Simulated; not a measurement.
# C6H18GeN2: single points with varied inputs

How do the results and run time of C6H18GeN2 respond when the settings are drawn wide?

Program: an electronic-structure code, Gaussian basis. Level of theory: the settings change from run to run. These are calculated values, not measurements.

## (1) The molecule

An earlier PBE0-D4 in a triple-zeta def2 set relaxation fixed the geometry.

27 atoms, charge 0, spin multiplicity 1.

Atoms are counted from 1 here; the program's logs count them from 0.

Bond lengths: C1–N2 1.439 Å, C1–H10 1.092 Å, C1–H11 1.098 Å, C1–H12 1.104 Å, N2–C3 1.442 Å, N2–Ge4 1.842 Å, C3–H13 1.092 Å, C3–H14 1.098 Å, C3–H15 1.104 Å, Ge4–C5 1.954 Å, Ge4–C6 1.954 Å, Ge4–N7 1.842 Å, C5–H16 1.091 Å, C5–H17 1.092 Å, C5–H18 1.091 Å, C6–H19 1.092 Å, C6–H20 1.091 Å, C6–H21 1.091 Å and more. Angles: N2–C1–H10 110.9°, N2–C1–H11 110.3°, N2–C1–H12 113.5°, H10–C1–H11 107.3°, H10–C1–H12 107.8°, H11–C1–H12 106.8°, C1–N2–C3 112.8°, C1–N2–Ge4 119.7°, C3–N2–Ge4 117.3°, N2–C3–H13 110.1°, N2–C3–H14 110.4°, N2–C3–H15 113.2°, H13–C3–H14 107.8°, H13–C3–H15 108.2°, H14–C3–H15 107.0°, N2–Ge4–C5 107.4°, N2–Ge4–C6 113.6°, N2–Ge4–N7 102.9° and more.

## (2) BHLYP/x2c-TZVPPall

Set apart from the defaults: atoms shaken by 0.15 Å, high accuracy, the search for lower states set to light.

Input file in.yaml:

```yaml
crystal:
  periodic: [false, false, false]
  atoms:
    - {symbol: C, position_ang: [-1.636146, -0.558305, -1.929321]}
    - {symbol: N, position_ang: [-0.748081, -0.888878, -1.004423]}
    - {symbol: C, position_ang: [-1.060955, -2.247008, -0.102145]}
    - {symbol: Ge, position_ang: [-0.248757, 0.709901, 0.039595]}
    - {symbol: C, position_ang: [0.350213, 1.971703, -1.413307]}
    - {symbol: C, position_ang: [-1.249870, 1.062291, 1.494254]}
    - {symbol: N, position_ang: [1.072453, 0.008795, 0.597139]}
    - {symbol: C, position_ang: [1.578556, 0.848484, 2.083009]}
    - {symbol: C, position_ang: [2.204091, -0.705831, -0.005012]}
    - {symbol: H, position_ang: [-1.416820, -0.048581, -2.559503]}
    - {symbol: H, position_ang: [-1.620472, -1.508561, -2.657233]}
    - {symbol: H, position_ang: [-2.831273, -0.528007, -1.975256]}
    - {symbol: H, position_ang: [-0.714784, -2.157040, 0.733412]}
    - {symbol: H, position_ang: [-1.351329, -2.738533, -0.794567]}
    - {symbol: H, position_ang: [-2.292930, -1.986913, 0.242279]}
    - {symbol: H, position_ang: [-0.731252, 2.484995, -1.447662]}
    - {symbol: H, position_ang: [1.138169, 2.576718, -0.854961]}
    - {symbol: H, position_ang: [0.897550, 1.558282, -2.107650]}
    - {symbol: H, position_ang: [-2.325759, 1.627097, 0.889581]}
    - {symbol: H, position_ang: [-1.772456, 0.529284, 2.193996]}
    - {symbol: H, position_ang: [-0.961100, 2.251812, 1.773602]}
    - {symbol: H, position_ang: [2.469014, 1.178489, 1.811854]}
    - {symbol: H, position_ang: [2.206438, -0.451975, 2.852477]}
    - {symbol: H, position_ang: [0.863954, 0.829791, 2.733475]}
    - {symbol: H, position_ang: [2.658540, -1.444320, 0.822991]}
    - {symbol: H, position_ang: [1.656301, -1.385192, -0.709241]}
    - {symbol: H, position_ang: [3.110100, -0.173564, -0.332096]}
basis:
  gaussian: {orbitals: x2c-TZVPPall}
hamiltonian: {xc: {name: BHLYP}}
accuracy: high
scf: {lower_state_search: light}
output: {forces: true}
```

Command:

```bash
$ dft run in.yaml --threads 4 --pin off --events-out ev --progress --plain --max-ram 46080MiB --backend cuda --devices 0, --max-vram 37GiB
```

Standard output:

```text
Functional definition: BHLYP
  name "BHLYP"
  cite "Becke, J. Chem. Phys. 98, 1372 (1993) doi:10.1063/1.464304"
  cite "Becke, Phys. Rev. A 38, 3098 (1988) doi:10.1103/PhysRevA.38.3098"
  cite "Lee, Yang & Parr, Phys. Rev. B 37, 785 (1988) doi:10.1103/PhysRevB.37.785"
  parameter a = 0.5
  exchange = (1 - a)*b88_x + a*exact_x
  correlation = lyp_c
10088 factors; integrals over basis functions are off by at most 1.4e-7 eV
mean field evaluation 1: about -66573.7722 eV, gradient 8.9e1 eV
mean field evaluation 2: about -66567.7027 eV, gradient 1.0e2 eV
mean field evaluation 4: about -66591.8142 eV, gradient 6.2e0 eV
mean field evaluation 8: about -66592.1443 eV, gradient 9.2e-1 eV
mean field evaluation 16: about -66592.1466 eV, gradient 3.8e-4 eV
mean field -66592.14655255 eV, -2447.2162480283 hartree, gradient 7.8e-8 eV, S^2 0.000000; 0 other end points of the search recorded, 0 dependent functions left out
the calculation of the forces begins
reference -66592.14659749 eV, -2447.2162496797 hartree; 50, 50 occupied and 498, 498 virtual orbitals, 10088 factors
Total energy: -66592.14659749 eV, -2447.2162496797 hartree
Relativity: scalar
Atom 0 at    -1.636146    -0.558305    -1.929321 Å, force    -9.266780   -15.088671     5.450617 eV/Å
Atom 1 at    -0.748081    -0.888878    -1.004423 Å, force     1.834759     0.172379     6.490683 eV/Å
Atom 2 at    -1.060955    -2.247008    -0.102145 Å, force    -6.796173    12.084501    -2.614709 eV/Å
Atom 3 at    -0.248757     0.709901     0.039595 Å, force    -3.969217    -0.527518    -7.013646 eV/Å
Atom 4 at     0.350213     1.971703    -1.413307 Å, force    -4.672718     3.946938     6.982819 eV/Å
Atom 5 at    -1.249870     1.062291     1.494254 Å, force    -4.561142     9.288362    -1.983399 eV/Å
Atom 6 at     1.072453     0.008795     0.597139 Å, force    10.934631    -1.838227     8.108836 eV/Å
Atom 7 at     1.578556     0.848484     2.083009 Å, force     1.861121    -9.982411    -4.657724 eV/Å
Atom 8 at     2.204091    -0.705831    -0.005012 Å, force    -0.981984    -2.543809     2.409324 eV/Å
Atom 9 at    -1.416820    -0.048581    -2.559503 Å, force     5.381804    12.157521   -12.291995 eV/Å
Atom 10 at    -1.620472    -1.508561    -2.657233 Å, force    -0.431675     1.047021     0.722136 eV/Å
Atom 11 at    -2.831273    -0.528007    -1.975256 Å, force     1.866560     0.442825     1.862563 eV/Å
Atom 12 at    -0.714784    -2.157040     0.733412 Å, force     5.263597    -0.637088     8.449855 eV/Å
Atom 13 at    -1.351329    -2.738533    -0.794567 Å, force    -1.692802    -8.230604    -7.704514 eV/Å
Atom 14 at    -2.292930    -1.986913     0.242279 Å, force     2.867922    -0.570356    -0.538814 eV/Å
Atom 15 at    -0.731252     2.484995    -1.447662 Å, force     3.266452    -0.388380    -1.512744 eV/Å
Atom 16 at     1.138169     2.576718    -0.854961 Å, force    -1.664122    -0.131958    -0.605132 eV/Å
Atom 17 at     0.897550     1.558282    -2.107650 Å, force     1.372867    -2.445720    -4.235726 eV/Å
Atom 18 at    -2.325759     1.627097     0.889581 Å, force     2.724525    -1.997176     1.458610 eV/Å
Atom 19 at    -1.772456     0.529284     2.193996 Å, force    -0.245468    -1.449732     1.762023 eV/Å
Atom 20 at    -0.961100     2.251812     1.773602 Å, force    -0.473187    -3.675409     0.315752 eV/Å
Atom 21 at     2.469014     1.178489     1.811854 Å, force     3.107930     2.851392    -0.147127 eV/Å
Atom 22 at     2.206438    -0.451975     2.852477 Å, force    -1.375224     3.112659    -1.929348 eV/Å
Atom 23 at     0.863954     0.829791     2.733475 Å, force    -3.742526     1.676184     3.392229 eV/Å
Atom 24 at     2.658540    -1.444320     0.822991 Å, force    -1.119131     1.575827    -1.709142 eV/Å
Atom 25 at     1.656301    -1.385192    -0.709241 Å, force     1.458941     0.955309    -0.007505 eV/Å
Atom 26 at     3.110100    -0.173564    -0.332096 Å, force    -0.948958     0.196139    -0.453923 eV/Å
Dipole moment:     0.023051     0.384028     0.369092 e Å
```

It took 31 s on 1 × H100 (card shared with other runs) with 4 threads of AMD EPYC 7R13, shared host; peak host memory 2.8 GiB.

Largest force 18.527 eV/Å, dipole 2.56 D.

## (3) B2GP-PLYP/cc-pVTZ

Set apart from the defaults: multiplicity 3, coordinates scaled by 1.25, density fitting with cc-pVTZ-jkfit.

Input file in.yaml:

```yaml
crystal:
  periodic: [false, false, false]
  atoms:
    - {symbol: C, position_ang: [-2.110954, -0.938244, -2.571311]}
    - {symbol: N, position_ang: [-1.069190, -1.169386, -1.123197]}
    - {symbol: C, position_ang: [-1.560242, -2.589163, -0.127691]}
    - {symbol: Ge, position_ang: [-0.238310, 0.667157, -0.009315]}
    - {symbol: C, position_ang: [0.384505, 2.324537, -1.692274]}
    - {symbol: C, position_ang: [-1.785000, 1.596119, 1.637482]}
    - {symbol: N, position_ang: [1.558062, -0.199212, 1.142401]}
    - {symbol: C, position_ang: [2.205063, 0.675656, 2.574790]}
    - {symbol: C, position_ang: [2.846028, -1.011242, 0.178202]}
    - {symbol: H, position_ang: [-1.679144, 0.120363, -3.317183]}
    - {symbol: H, position_ang: [-2.062348, -2.049773, -3.375169]}
    - {symbol: H, position_ang: [-3.439570, -0.724593, -2.264484]}
    - {symbol: H, position_ang: [-0.730488, -2.715610, 0.949069]}
    - {symbol: H, position_ang: [-1.469761, -3.743672, -0.864334]}
    - {symbol: H, position_ang: [-2.857062, -2.505551, 0.335419]}
    - {symbol: H, position_ang: [-0.713946, 2.909715, -2.250842]}
    - {symbol: H, position_ang: [1.134371, 3.302379, -1.105595]}
    - {symbol: H, position_ang: [1.125481, 1.746747, -2.680877]}
    - {symbol: H, position_ang: [-2.979353, 1.862990, 1.033357]}
    - {symbol: H, position_ang: [-2.001199, 0.704298, 2.646510]}
    - {symbol: H, position_ang: [-1.310672, 2.758250, 2.171796]}
    - {symbol: H, position_ang: [3.100478, 1.674757, 2.250685]}
    - {symbol: H, position_ang: [2.864453, -0.194693, 3.406501]}
    - {symbol: H, position_ang: [1.193884, 1.239569, 3.297945]}
    - {symbol: H, position_ang: [3.500758, -1.943069, 0.944196]}
    - {symbol: H, position_ang: [2.293512, -1.661517, -0.887517]}
    - {symbol: H, position_ang: [3.800634, -0.136813, -0.298565]}
basis:
  gaussian: {orbitals: cc-pVTZ, fitting: {mean_field: cc-pVTZ-jkfit}}
magnetization: {spin_polarized: true, initial_magnetization: 2}
hamiltonian: {xc: {name: B2GP-PLYP}}
output: {forces: true}
```

Launched as before.

Standard output (excerpt; [...] marks lines left out):

```text
Functional definition: B2GP-PLYP
  name "B2GP-PLYP"
  cite "Karton, Tarnopolsky, Lamère, Schatz & Martin, J. Phys. Chem. A 112, 12868 (2008) doi:10.1021/jp801805p"
  cite "Becke, Phys. Rev. A 38, 3098 (1988) doi:10.1103/PhysRevA.38.3098"
  cite "Lee, Yang & Parr, Phys. Rev. B 37, 785 (1988) doi:10.1103/PhysRevB.37.785"
[...]
1379 factors; integrals over basis functions are off by at most 7.5e-1 eV
[...]
mean field -65947.70979292 eV, -2423.5336339266 hartree, gradient 1.8e-6 eV, S^2 2.091046; 2 other end points of the search recorded, 0 dependent functions left out
17 core orbitals not correlated: weight in the atoms' cores, before any rotation towards them, 1.000 or more for the frozen orbitals, at most 0.000 for the correlated occupied ones
reference -65947.71004209 eV, -2423.5336430833 hartree; 34, 32 occupied and 484, 486 virtual orbitals, 1379 factors
[...]
Atom 17 at     1.125481     1.746747    -2.680877 Å, force    -2.477957     1.931425     3.289976 eV/Å
Atom 18 at    -2.979353     1.862990     1.033357 Å, force     3.917136    -0.872474     2.052415 eV/Å
Atom 19 at    -2.001199     0.704298     2.646510 Å, force     0.675588     2.983013    -3.317132 eV/Å
Atom 20 at    -1.310672     2.758250     2.171796 Å, force    -1.604506    -3.798313    -1.698277 eV/Å
Atom 21 at     3.100478     1.674757     2.250685 Å, force    -3.108885    -3.510465     0.720747 eV/Å
Atom 22 at     2.864453    -0.194693     3.406501 Å, force    -2.255205     2.827178    -2.959069 eV/Å
Atom 23 at     1.193884     1.239569     3.297945 Å, force     3.264608    -2.073832    -2.800653 eV/Å
Atom 24 at     3.500758    -1.943069     0.944196 Å, force    -2.340091     3.252764    -2.436391 eV/Å
Atom 25 at     2.293512    -1.661517    -0.887517 Å, force     1.539457     2.430449     3.831000 eV/Å
Atom 26 at     3.800634    -0.136813    -0.298565 Å, force    -3.467783    -2.687819     1.820947 eV/Å
Dipole moment:     0.996188    -0.053389     0.479501 e Å
```

It took 34 s on 1 × H100 (card shared with other runs) with 4 threads of AMD EPYC 7R13, shared host; peak host memory 3 GiB.

Largest force 4.791 eV/Å, dipole 5.32 D, ⟨S²⟩ 2.091.

## (4) LC-wPBE/aug-cc-pVDZ

Set apart from the defaults: a grid of angular degree 47, a point charge of 0.50 e beside it, relativity set to scalar, high accuracy.

Input file in.yaml:

```yaml
crystal:
  periodic: [false, false, false]
  atoms:
    - {symbol: C, position_ang: [-1.688763, -0.750595, -2.057049]}
    - {symbol: N, position_ang: [-0.855352, -0.935509, -0.898557]}
    - {symbol: C, position_ang: [-1.248193, -2.071331, -0.102153]}
    - {symbol: Ge, position_ang: [-0.190648, 0.533726, -0.007452]}
    - {symbol: C, position_ang: [0.307604, 1.859630, -1.353819]}
    - {symbol: C, position_ang: [-1.428000, 1.276895, 1.309986]}
    - {symbol: N, position_ang: [1.246449, -0.159370, 0.913921]}
    - {symbol: C, position_ang: [1.764051, 0.540525, 2.059832]}
    - {symbol: C, position_ang: [2.276822, -0.808994, 0.142562]}
    - {symbol: H, position_ang: [-1.343315, 0.096291, -2.653747]}
    - {symbol: H, position_ang: [-1.649878, -1.639818, -2.700135]}
    - {symbol: H, position_ang: [-2.751656, -0.579674, -1.811587]}
    - {symbol: H, position_ang: [-0.584391, -2.172488, 0.759255]}
    - {symbol: H, position_ang: [-1.175809, -2.994938, -0.691467]}
    - {symbol: H, position_ang: [-2.285650, -2.004441, 0.268335]}
    - {symbol: H, position_ang: [-0.571157, 2.327772, -1.800674]}
    - {symbol: H, position_ang: [0.907497, 2.641903, -0.884476]}
    - {symbol: H, position_ang: [0.900385, 1.397398, -2.144701]}
    - {symbol: H, position_ang: [-2.383483, 1.490392, 0.826685]}
    - {symbol: H, position_ang: [-1.600959, 0.563438, 2.117208]}
    - {symbol: H, position_ang: [-1.048538, 2.206600, 1.737436]}
    - {symbol: H, position_ang: [2.480382, 1.339806, 1.800548]}
    - {symbol: H, position_ang: [2.291562, -0.155754, 2.725201]}
    - {symbol: H, position_ang: [0.955107, 0.991655, 2.638356]}
    - {symbol: H, position_ang: [2.800607, -1.554455, 0.755357]}
    - {symbol: H, position_ang: [1.834809, -1.329213, -0.710014]}
    - {symbol: H, position_ang: [3.040507, -0.109450, -0.238852]}
basis:
  gaussian: {orbitals: aug-cc-pVDZ, final_grid: {core_spheres: 20, valence_spheres: 16, degree: 47}, point_charges: [{charge: 0.50, position_ang: [6.219, -0.867, -0.650]}]}
hamiltonian: {xc: {name: LC-wPBE}, pseudopotentials: {relativity: scalar}}
accuracy: high
output: {forces: true}
```

The command is unchanged.

Standard output:

```text
Functional definition: LC-wPBE
  name "LC-wPBE"
  cite "Vydrov & Scuseria, J. Chem. Phys. 125, 234109 (2006) doi:10.1063/1.2409292"
  cite "Heyd & Scuseria, J. Chem. Phys. 120, 7274 (2004) doi:10.1063/1.1668634"
  cite "Ernzerhof & Perdew, J. Chem. Phys. 109, 3313 (1998) doi:10.1063/1.476928"
  cite "Perdew, Burke & Ernzerhof, Phys. Rev. Lett. 77, 3865 (1996) doi:10.1103/PhysRevLett.77.3865"
  parent pbe
  parameter omega = 0.4/bohr
  exchange = pbe_x_sr(omega) + exact_x_lr(omega)
  correlation = pbe_c
7473 factors; integrals over basis functions are off by at most 4.7e-9 eV
1788 factors; integrals over basis functions are off by at most 2.8e-9 eV
mean field evaluation 1: about -66457.8535 eV, gradient 7.7e1 eV
mean field evaluation 2: about -66463.0163 eV, gradient 6.2e1 eV
mean field evaluation 4: about -66471.1982 eV, gradient 3.1e0 eV
mean field evaluation 8: about -66471.2309 eV, gradient 1.1e-1 eV
mean field evaluation 16: about -66471.2310 eV, gradient 4.0e-5 eV
mean field -66471.23099813 eV, -2442.7726833626 hartree, gradient 5.9e-8 eV, S^2 0.000000; 0 other end points of the search recorded, 0 dependent functions left out
the calculation of the forces begins
reference -66471.23099813 eV, -2442.7726833626 hartree; 50, 50 occupied and 332, 332 virtual orbitals, 7473 factors
Total energy: -66471.23099813 eV, -2442.7726833626 hartree
Relativity: scalar
Atom 0 at    -1.688763    -0.750595    -2.057049 Å, force    -0.090997     0.027624    -0.039575 eV/Å
Atom 1 at    -0.855352    -0.935509    -0.898557 Å, force     0.298945     0.158690     0.099611 eV/Å
Atom 2 at    -1.248193    -2.071331    -0.102153 Å, force    -0.025176     0.031979     0.050219 eV/Å
Atom 3 at    -0.190648     0.533726    -0.007452 Å, force    -0.369438     0.183469    -0.101910 eV/Å
Atom 4 at     0.307604     1.859630    -1.353819 Å, force    -0.042126    -0.351579     0.386181 eV/Å
Atom 5 at    -1.428000     1.276895     1.309986 Å, force     0.355819    -0.216369    -0.345599 eV/Å
Atom 6 at     1.246449    -0.159370     0.913921 Å, force     0.087581    -0.081777    -0.139499 eV/Å
Atom 7 at     1.764051     0.540525     2.059832 Å, force     0.032897     0.003219     0.009708 eV/Å
Atom 8 at     2.276822    -0.808994     0.142562 Å, force    -0.252544     0.000829     0.107781 eV/Å
Atom 9 at    -1.343315     0.096291    -2.653747 Å, force     0.044405     0.101249    -0.077659 eV/Å
Atom 10 at    -1.649878    -1.639818    -2.700135 Å, force     0.015938    -0.074702    -0.054655 eV/Å
Atom 11 at    -2.751656    -0.579674    -1.811587 Å, force    -0.049539     0.035443     0.042505 eV/Å
Atom 12 at    -0.584391    -2.172488     0.759255 Å, force     0.087099    -0.018081     0.118989 eV/Å
Atom 13 at    -1.175809    -2.994938    -0.691467 Å, force     0.011841    -0.080058    -0.049709 eV/Å
Atom 14 at    -2.285650    -2.004441     0.268335 Å, force    -0.056858     0.030707     0.029986 eV/Å
Atom 15 at    -0.571157     2.327772    -1.800674 Å, force    -0.117334     0.042689    -0.037938 eV/Å
Atom 16 at     0.907497     2.641903    -0.884476 Å, force     0.063879     0.120925     0.060883 eV/Å
Atom 17 at     0.900385     1.397398    -2.144701 Å, force     0.068713    -0.065388    -0.124066 eV/Å
Atom 18 at    -2.383483     1.490392     0.826685 Å, force    -0.104487     0.025832    -0.071460 eV/Å
Atom 19 at    -1.600959     0.563438     2.117208 Å, force    -0.025766    -0.099457     0.104251 eV/Å
Atom 20 at    -1.048538     2.206600     1.737436 Å, force     0.051730     0.128613     0.050385 eV/Å
Atom 21 at     2.480382     1.339806     1.800548 Å, force     0.032830     0.109007    -0.053058 eV/Å
Atom 22 at     2.291562    -0.155754     2.725201 Å, force     0.027430    -0.077889     0.086342 eV/Å
Atom 23 at     0.955107     0.991655     2.638356 Å, force    -0.081112     0.041522     0.058800 eV/Å
Atom 24 at     2.800607    -1.554455     0.755357 Å, force     0.038846    -0.127242     0.102028 eV/Å
Atom 25 at     1.834809    -1.329213    -0.710014 Å, force    -0.073111    -0.065799    -0.118777 eV/Å
Atom 26 at     3.040507    -0.109450    -0.238852 Å, force     0.112452     0.215291    -0.103233 eV/Å
Dipole moment:    -0.305052     0.222942     0.026175 e Å
```

Run time: 27 s. Hardware: 1 × H100 (card shared with other runs) with 4 threads of AMD EPYC 7R13, shared host; peak host memory 1.8 GiB.

Largest force 0.541 eV/Å, dipole 1.82 D.

## (5) PBE/def2-mTZVPP

Set apart from the defaults: finite nuclei.

in.yaml, as its differences from that of step 4:

```diff
@@ -31,5 +31,3 @@
 basis:
-  gaussian: {orbitals: aug-cc-pVDZ, final_grid: {core_spheres: 20, valence_spheres: 16, degree: 47}, point_charges: [{charge: 0.50, position_ang: [6.219, -0.867, -0.650]}]}
-hamiltonian: {xc: {name: LC-wPBE}, pseudopotentials: {relativity: scalar}}
-accuracy: high
-output: {forces: true}
+  gaussian: {orbitals: def2-mTZVPP, nuclear_model: gaussian}
+hamiltonian: {xc: {name: PBE}}
```

Same command.

Standard output:

```text
Functional definition: PBE
  name "PBE"
  cite "Perdew, Burke & Ernzerhof, Phys. Rev. Lett. 77, 3865 (1996) doi:10.1103/PhysRevLett.77.3865"
  parent pbe
  parameter kappa = 0.804
  parameter beta = 0.06672455060314922
  exchange = pbe_x(kappa = kappa, mu = beta*pi^2/3)
  correlation = pbe_c(beta = beta)
2799 factors; their error is unknown
mean field evaluation 1: about -65959.8169 eV, gradient 1.3e2 eV
mean field evaluation 2: about -65880.8265 eV, gradient 2.2e2 eV
mean field evaluation 4: about -65994.9477 eV, gradient 1.9e1 eV
mean field evaluation 8: about -65995.6480 eV, gradient 2.4e-1 eV
mean field evaluation 16: about -65995.5794 eV, gradient 8.3e-4 eV
mean field -65995.57937449 eV, -2425.2928086022 hartree, gradient 2.3e-5 eV, S^2 0.000000; 0 other end points of the search recorded, 0 dependent functions left out
reference -65995.57942662 eV, -2425.2928105180 hartree; 50, 50 occupied and 238, 238 virtual orbitals, 2799 factors
Total energy: -65995.57942662 eV, -2425.2928105180 hartree
```

Wall time 7.5 s (1 × H100 (card shared with other runs) with 4 threads of AMD EPYC 7R13, shared host); peak host memory 0.91 GiB.

## (6) PBE0/pcseg-2

This run has D4 dispersion.

in.yaml, as its differences from that of step 5:

```diff
@@ -31,3 +31,4 @@
 basis:
-  gaussian: {orbitals: def2-mTZVPP, nuclear_model: gaussian}
-hamiltonian: {xc: {name: PBE}}
+  gaussian: {orbitals: pcseg-2}
+hamiltonian: {xc: {name: PBE0}, dispersion: d4}
+output: {forces: true}
```

Same command.

Standard output (excerpt; [...] marks lines left out):

```text
Functional definition: PBE0
  name "PBE0"
  cite "Adamo & Barone, J. Chem. Phys. 110, 6158 (1999) doi:10.1063/1.478522"
  cite "Perdew, Burke & Ernzerhof, Phys. Rev. Lett. 77, 3865 (1996) doi:10.1103/PhysRevLett.77.3865"
  parent pbe
[...]
2595 factors; their error is unknown
[...]
mean field -66000.55872584 eV, -2425.4757963892 hartree, gradient 3.2e-5 eV, S^2 0.000000; 0 other end points of the search recorded, 0 dependent functions left out
[...]
reference -66000.55878335 eV, -2425.4757985026 hartree; 50, 50 occupied and 485, 485 virtual orbitals, 2595 factors
Total energy: -66001.19581499 eV, -2425.4992089836 hartree
Atom 0 at    -1.688763    -0.750595    -2.057049 Å, force    -0.016873     0.005961    -0.033399 eV/Å
Atom 1 at    -0.855352    -0.935509    -0.898557 Å, force    -0.002149     0.004960     0.006185 eV/Å
[...]
Atom 17 at     0.900385     1.397398    -2.144701 Å, force    -0.016003     0.010022     0.020911 eV/Å
Atom 18 at    -2.383483     1.490392     0.826685 Å, force     0.025820    -0.005270     0.010745 eV/Å
Atom 19 at    -1.600959     0.563438     2.117208 Å, force     0.006213     0.017395    -0.021296 eV/Å
Atom 20 at    -1.048538     2.206600     1.737436 Å, force    -0.006387    -0.024413    -0.011586 eV/Å
Atom 21 at     2.480382     1.339806     1.800548 Å, force    -0.021213    -0.023730     0.005731 eV/Å
Atom 22 at     2.291562    -0.155754     2.725201 Å, force    -0.017856     0.022306    -0.020560 eV/Å
Atom 23 at     0.955107     0.991655     2.638356 Å, force     0.026996    -0.013064    -0.016780 eV/Å
Atom 24 at     2.800607    -1.554455     0.755357 Å, force    -0.016886     0.022549    -0.019015 eV/Å
Atom 25 at     1.834809    -1.329213    -0.710014 Å, force     0.016617     0.012917     0.024951 eV/Å
Atom 26 at     3.040507    -0.109450    -0.238852 Å, force    -0.023735    -0.019515     0.012152 eV/Å
Dipole moment:    -0.063133     0.176707    -0.002498 e Å
```

Run time: 18 s. Hardware: 1 × H100 (card shared with other runs) with 4 threads of AMD EPYC 7R13, shared host; peak host memory 1.3 GiB.

Largest force 0.038 eV/Å, dipole 0.90 D.

[end of part 1 of 2]
